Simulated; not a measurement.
# SiO2: lattice vibrations and screening, part 3 of 3

This session takes SiO2 and sets out to relax to small forces and stress, get the zone-centre modes and read the electric field gradients at the nuclei.

DFT LDA, scalar-relativistic, plane waves, PAW. The steps go on from the part before.

### 4 Electric field gradients at the nuclei

File input.yaml:

```yaml
crystal:
  lattice:
    - [-2.6151727316, 4.7211727683, 4.4424151419]
    - [2.6151727316, -4.7211727683, 4.4424151419]
    - [2.6151727316, 4.7211727683, -4.4424151419]
  atoms:
    - { symbol: Si, position: [0.9263385888, 0.8436673121, 0.0826712767] }
    - { symbol: Si, position: [0.7390039646, 0.1563326879, 0.5826712767] }
    - { symbol: Si, position: [0.0736614112, 0.1563326879, 0.9173287233] }
    - { symbol: Si, position: [0.2609960354, 0.8436673121, 0.4173287233] }
    - { symbol: O, position: [0.1260131596, 0.8760131596, 0.25] }
    - { symbol: O, position: [0.8739868404, 0.1239868404, 0.75] }
    - { symbol: O, position: [0.7887281965, 0.5, 0.7887281965] }
    - { symbol: O, position: [0.2112718035, 0.0, 0.7112718035] }
    - { symbol: O, position: [0.2112718035, 0.5, 0.2112718035] }
    - { symbol: O, position: [0.7887281965, 0.0, 0.2887281965] }
    - { symbol: O, position: [0.0, 0.0, 0.0] }
    - { symbol: O, position: [0.5, 0.0, 0.5] }
basis:
  ecutwfc: 420
kpoints:
  mp_grid: { grid: [6, 6, 6] }
hamiltonian:
  xc: lda
scf:
  occupations: { method: fixed }
output:
  forces: true
  stress: true
  eigenvalues: true
  efg: {}
checkpoint:
  read: start.run
  write: ck
  compress: false
  write_wavefunctions: false
  write_every: 100000
```

On the command line:

```bash
> dft run input.yaml --threads 4 --pin off --max-ram 12288MiB --backend cpu --events-out ev --progress --plain --runs-dir out
```

Log:

```text
Warning: RAYON_NUM_THREADS=4 ignored (pool sized by the plan → 4); use --threads N
Engine: dft, x86_64-unknown-linux-gnu
Pseudopotentials: kind: paw
Pseudopotential: Si, paw, valence charge 4, recommended cutoff 420 eV (normal), Si.paw
Pseudopotential: O, paw, valence charge 6, recommended cutoff 420 eV (normal), O.paw
Functional definition: SPW92
  exchange = slater_x
  correlation = pw_c
Crystal: 12 atoms, lattice volume = 219.396 Å³
Basis set: ecut = 420 eV, 4257 PW (Γ)
Bands: 44, of which v1, the nominal top of the filled ones, is band 32 counted from 1 (31 counted from 0)
Symmetry: 8 space group operations
Space group: Imma (ITA 74), of the structure as read, at distance tolerance 6.0e-5 Å
k-points: 46 of 216
Non-local potential: Si, projectors of the file, l = 0: 2, l = 1: 2, l = 2: 2
Non-local potential: O, projectors of the file, l = 0: 2, l = 1: 2, l = 2: 1
PAW form: soft (Blöchl's): semilocal exchange-correlation on the pseudo side does not see the compensation charge
PAW frozen core: Si, regenerated for the run's functional, and the local potential with it (the file was generated under x = pbe(κ = 0.804, μ = 0.2195149727645171), c = pbe(β = 0.06672455060314922))
PAW frozen core: O, regenerated for the run's functional, and the local potential with it (the file was generated under x = pbe(κ = 0.804, μ = 0.2195149727645171), c = pbe(β = 0.06672455060314922))
PAW one-centre angular grid: Si, 110 points (default); XC on 64 Gauss nodes
PAW one-centre angular grid: O, 110 points (default); XC on 64 Gauss nodes
Initial density: read from a saved state, or passed on in memory by an earlier SCF of this step, an earlier step, the calling program or the single point that the run made first
Initial wavefunctions: pseudopotential atomic-orbital guess
Functional: x = slater, c = lda
iter 1 solved again at ethr=4.32e-8 eV; its pass at ethr=3.10e-3 eV (dr2=2.76e-5 eV) is discarded
SCF iter   1: F=—  HF=-6890.576570 eV  |F-HF|=—  |Δ(HF+E_count)|=         —  Δρ=2.33e-7  dr2=1.40e-10  ethr=4.32e-8  ⟨swp⟩=4.0  Hψ=14416  notcnv=0  defer=460
eigensolver tolerance schedule: the retry pair's looser diagonalisation over-reported the residual by 197150.30 of it (diagonalisation noise at an unbounded share of the residual, at the tolerance the schedule requests for it); recorded, not acted on — ethr = c·dr2/N_el stays at c = 1.0e-1
preconditioner: auto → Resta (q_TF=auto, 2.222 Å⁻¹)  ε∞=2.5  [insulator: Δε(μ)=5.425 eV  Ē_g=16.335 eV  n_scr=40 (ndim 8)  ℏωp=20.1 eV  f_vac=0.366  ε∞_Penn≈2.5  vacuum switching on, ρ_ref=1.9e-2 e/Å³]
SCF iter   2: F=-6890.576570 eV  HF=-6890.576570 eV  |F-HF|=2.73e-11  |Δ(HF+E_count)|=   1.02e-8  Δρ=1.23e-7  dr2=3.70e-11  ethr=1.00e-12  ⟨swp⟩=16.7  Hψ=13279  notcnv=0
SCF 1 converged in 2 iterations: F = -6890.576570 eV  dr2 = 3.70e-11
SCF converged after 2 iterations
Free energy (F): -6890.576570 eV
Harris-Foulkes:  -6890.576570 eV  (|F-HF|=2.73e-11)
Internal energy: -6890.576570 eV  (E = F + TS)
E sigma→0 (E₀):  -6890.576570 eV
Fermi energy:    -0.722408 eV
--- Per-component energies (eV) ---
  E_band       = -496.891276
  E_kinetic    = 1604.479264
  E_local      = -6032.061262  (includes V_loc(G=0)·N_el)
  E_nonlocal   = 502.571971
  E_hartree    = 2343.242134
  E_xc         = -802.517331
  E_vxc        = -939.082305  (∫ρ·V_xc dr)
  E_paw        = -3133.352026  (= ΣΔE_a)
  E_vpaw       = -319.304357  (= ΣTr[D̂ρ^β])
  E_aug_tail   = 0.021400  (compensation charges beyond the density's cutoff)
  E_ewald      = -1374.073415
  E_core_change = 1.112695  (= ΣΔE_core)
  E_smearing   = -0.000000  (= −TS)
  E_closure    = 0.000000  (closes the sum)
  Σ components = -6890.576570   (vs F -6890.576570, Δ=0.00e0)
--- Forces (eV/Å), atoms counted from 1 ---
  atom   1  Si     0.00000000     0.00066615     0.00049221
  atom   2  Si     0.00000000     0.00066615    -0.00049221
  atom   3  Si    -0.00000000    -0.00066615    -0.00049221
  atom   4  Si    -0.00000000    -0.00066615     0.00049221
  atom   5  O     -0.00000000     0.00000000    -0.00016670
  atom   6  O      0.00000000    -0.00000000     0.00016670
  atom   7  O     -0.00000000    -0.00014475    -0.00000000
  atom   8  O      0.00000000     0.00014475    -0.00000000
  atom   9  O      0.00000000     0.00014475    -0.00000000
  atom  10  O     -0.00000000    -0.00014475     0.00000000
  atom  11  O      0.00000000     0.00000000    -0.00000000
  atom  12  O      0.00000000    -0.00000000     0.00000000
  max |Σ_I F_I| component: 6.51e-19 eV/Å
--- Stress (GPa, compression-positive) ---
        0.004365       0.000000      -0.000000
        0.000000      -0.006888      -0.000000
       -0.000000      -0.000000       0.001095
  P = ⅓ Tr σ = -0.0005 GPa (-0.005 kbar)
--- PAW observables at the nuclei: V_zz in 10²¹ V/m², potentials from the cell's mean, atoms counted from 1 ---
  atom   1  Si V_zz =    +0.747935   η = 0.0876   by run symmetry: allowed
            electrostatic potential = -1351.923341 V   contact ρ = none
  atom   2  Si V_zz =    +0.747935   η = 0.0876   by run symmetry: allowed
            electrostatic potential = -1351.923341 V   contact ρ = none
  atom   3  Si V_zz =    +0.747935   η = 0.0876   by run symmetry: allowed
            electrostatic potential = -1351.923341 V   contact ρ = none
  atom   4  Si V_zz =    +0.747935   η = 0.0876   by run symmetry: allowed
            electrostatic potential = -1351.923341 V   contact ρ = none
  atom   5  O  V_zz =    +9.351756   η = 0.0531   by run symmetry: allowed
            electrostatic potential = -615.521776 V   contact ρ = none
  atom   6  O  V_zz =    +9.351756   η = 0.0531   by run symmetry: allowed
            electrostatic potential = -615.521776 V   contact ρ = none
  atom   7  O  V_zz =    +9.184291   η = 0.1132   by run symmetry: allowed
            electrostatic potential = -615.602400 V   contact ρ = none
  atom   8  O  V_zz =    +9.184291   η = 0.1132   by run symmetry: allowed
            electrostatic potential = -615.602400 V   contact ρ = none
  atom   9  O  V_zz =    +9.184291   η = 0.1132   by run symmetry: allowed
            electrostatic potential = -615.602400 V   contact ρ = none
  atom  10  O  V_zz =    +9.184291   η = 0.1132   by run symmetry: allowed
            electrostatic potential = -615.602400 V   contact ρ = none
  atom  11  O  V_zz =    +9.960808   η = 0.0145   by run symmetry: allowed
            electrostatic potential = -615.582205 V   contact ρ = none
  atom  12  O  V_zz =    +9.960808   η = 0.0145   by run symmetry: allowed
            electrostatic potential = -615.582205 V   contact ρ = none
--- Band table (eV; the first three rows and the last of 46) ---
  k-point 0: bands = ["-20.0600", "-19.1123", "-18.6015", "-18.5464", "-17.9712", "-17.9143", "-17.9026", "-17.8889", "-9.7280", "-9.2880", "-8.7240", "-6.6000", "-6.4861", "-6.4246", "-6.4169", "-5.8617", "-4.2344", "-4.0387", "-3.4178", "-3.3817", "-2.8929", "-2.8838", "-2.8531", "-2.8311", "-2.2611", "-2.1964", "-2.1885", "-2.0310", "-1.7581", "-1.4662", "-1.1789", "-0.7224", "4.7024", "7.6457", "7.9735", "8.1495", "8.3608", "8.3843", "8.7294", "9.1062", "9.1139", "9.4587", "9.5417", "9.9063"]
  k-point 1: bands = ["-19.9911", "-19.0656", "-18.8066", "-18.5051", "-17.9633", "-17.9105", "-17.9027", "-17.8916", "-9.7176", "-8.9929", "-8.7901", "-6.6019", "-6.5540", "-6.4639", "-6.3873", "-5.8465", "-4.2211", "-4.0784", "-3.5367", "-3.3190", "-2.9978", "-2.8834", "-2.8670", "-2.7381", "-2.3757", "-2.2466", "-2.2210", "-1.8748", "-1.7804", "-1.6519", "-1.1073", "-0.8854", "5.0155", "7.6363", "8.0671", "8.1581", "8.4589", "8.7580", "8.8335", "8.9768", "9.2326", "9.4037", "9.4999", "10.1169"]
  k-point 2: bands = ["-19.7930", "-19.1400", "-18.9365", "-18.5904", "-17.9436", "-17.9157", "-17.8978", "-17.8975", "-9.5549", "-8.9844", "-8.3493", "-6.9875", "-6.4863", "-6.4839", "-6.2654", "-5.8880", "-4.2166", "-4.1799", "-3.5945", "-3.3150", "-3.1954", "-2.9582", "-2.7959", "-2.5723", "-2.4843", "-2.3435", "-2.1932", "-2.0791", "-1.9714", "-1.4303", "-1.2535", "-1.0570", "5.8384", "7.6301", "8.1427", "8.2028", "8.3851", "8.5068", "9.0269", "9.1906", "9.5990", "9.7032", "9.8226", "9.8273"]
  k-point 45: bands = ["-19.6650", "-19.5948", "-19.1134", "-17.9345", "-17.9267", "-17.9017", "-17.8942", "-17.8904", "-10.7423", "-8.4833", "-7.5785", "-7.5299", "-6.7516", "-6.2504", "-6.0750", "-6.0341", "-4.0774", "-4.0352", "-3.6969", "-3.5881", "-3.1066", "-2.9140", "-2.8186", "-2.6920", "-2.5429", "-2.5009", "-2.3659", "-2.0882", "-1.3189", "-0.9824", "-0.9725", "-0.7401", "6.6348", "6.7420", "6.9722", "7.1214", "7.9172", "8.1662", "8.2664", "9.4404", "9.4435", "9.4853", "10.2186", "10.2451"]
```

It took 13 s on 4 threads of Intel Xeon at 2.50GHz (Skylake/Cascade Lake), shared host; peak memory 0.75 GiB.

One row a distinct site:

| atom | V_zz (10²¹ V/m²) | η |
| --- | --- | --- |
| Si1 | 0.748 | 0.09 |
| O5 | 9.35 | 0.05 |
| O7 | 9.18 | 0.11 |
| O11 | 9.96 | 0.01 |

### 5 What came out

The summary covers parts 1 to 3.

| quantity | value |
| --- | --- |
| optical modes at Γ (without the LO field) | 56i to 1256 cm⁻¹ |
| ε∞, principal values | 1.94, 1.97, 2.00 |
| mean Born charges | Si +3.31, O -1.73 to -1.61 e |
| largest V_zz, in size | 9.96 ×10²¹ V/m² at O |

In words: The structure is unstable at the zone centre: 1 of 33 optical modes is imaginary (lowest 56i cm⁻¹). ε∞ is 1.94, 1.97, 2.00; with unstable modes no static constant is defined. O11 feels the strongest gradient, 9.96 ×10²¹ V/m². η reaches 0.11, at a site without such an axis as would force it to zero.
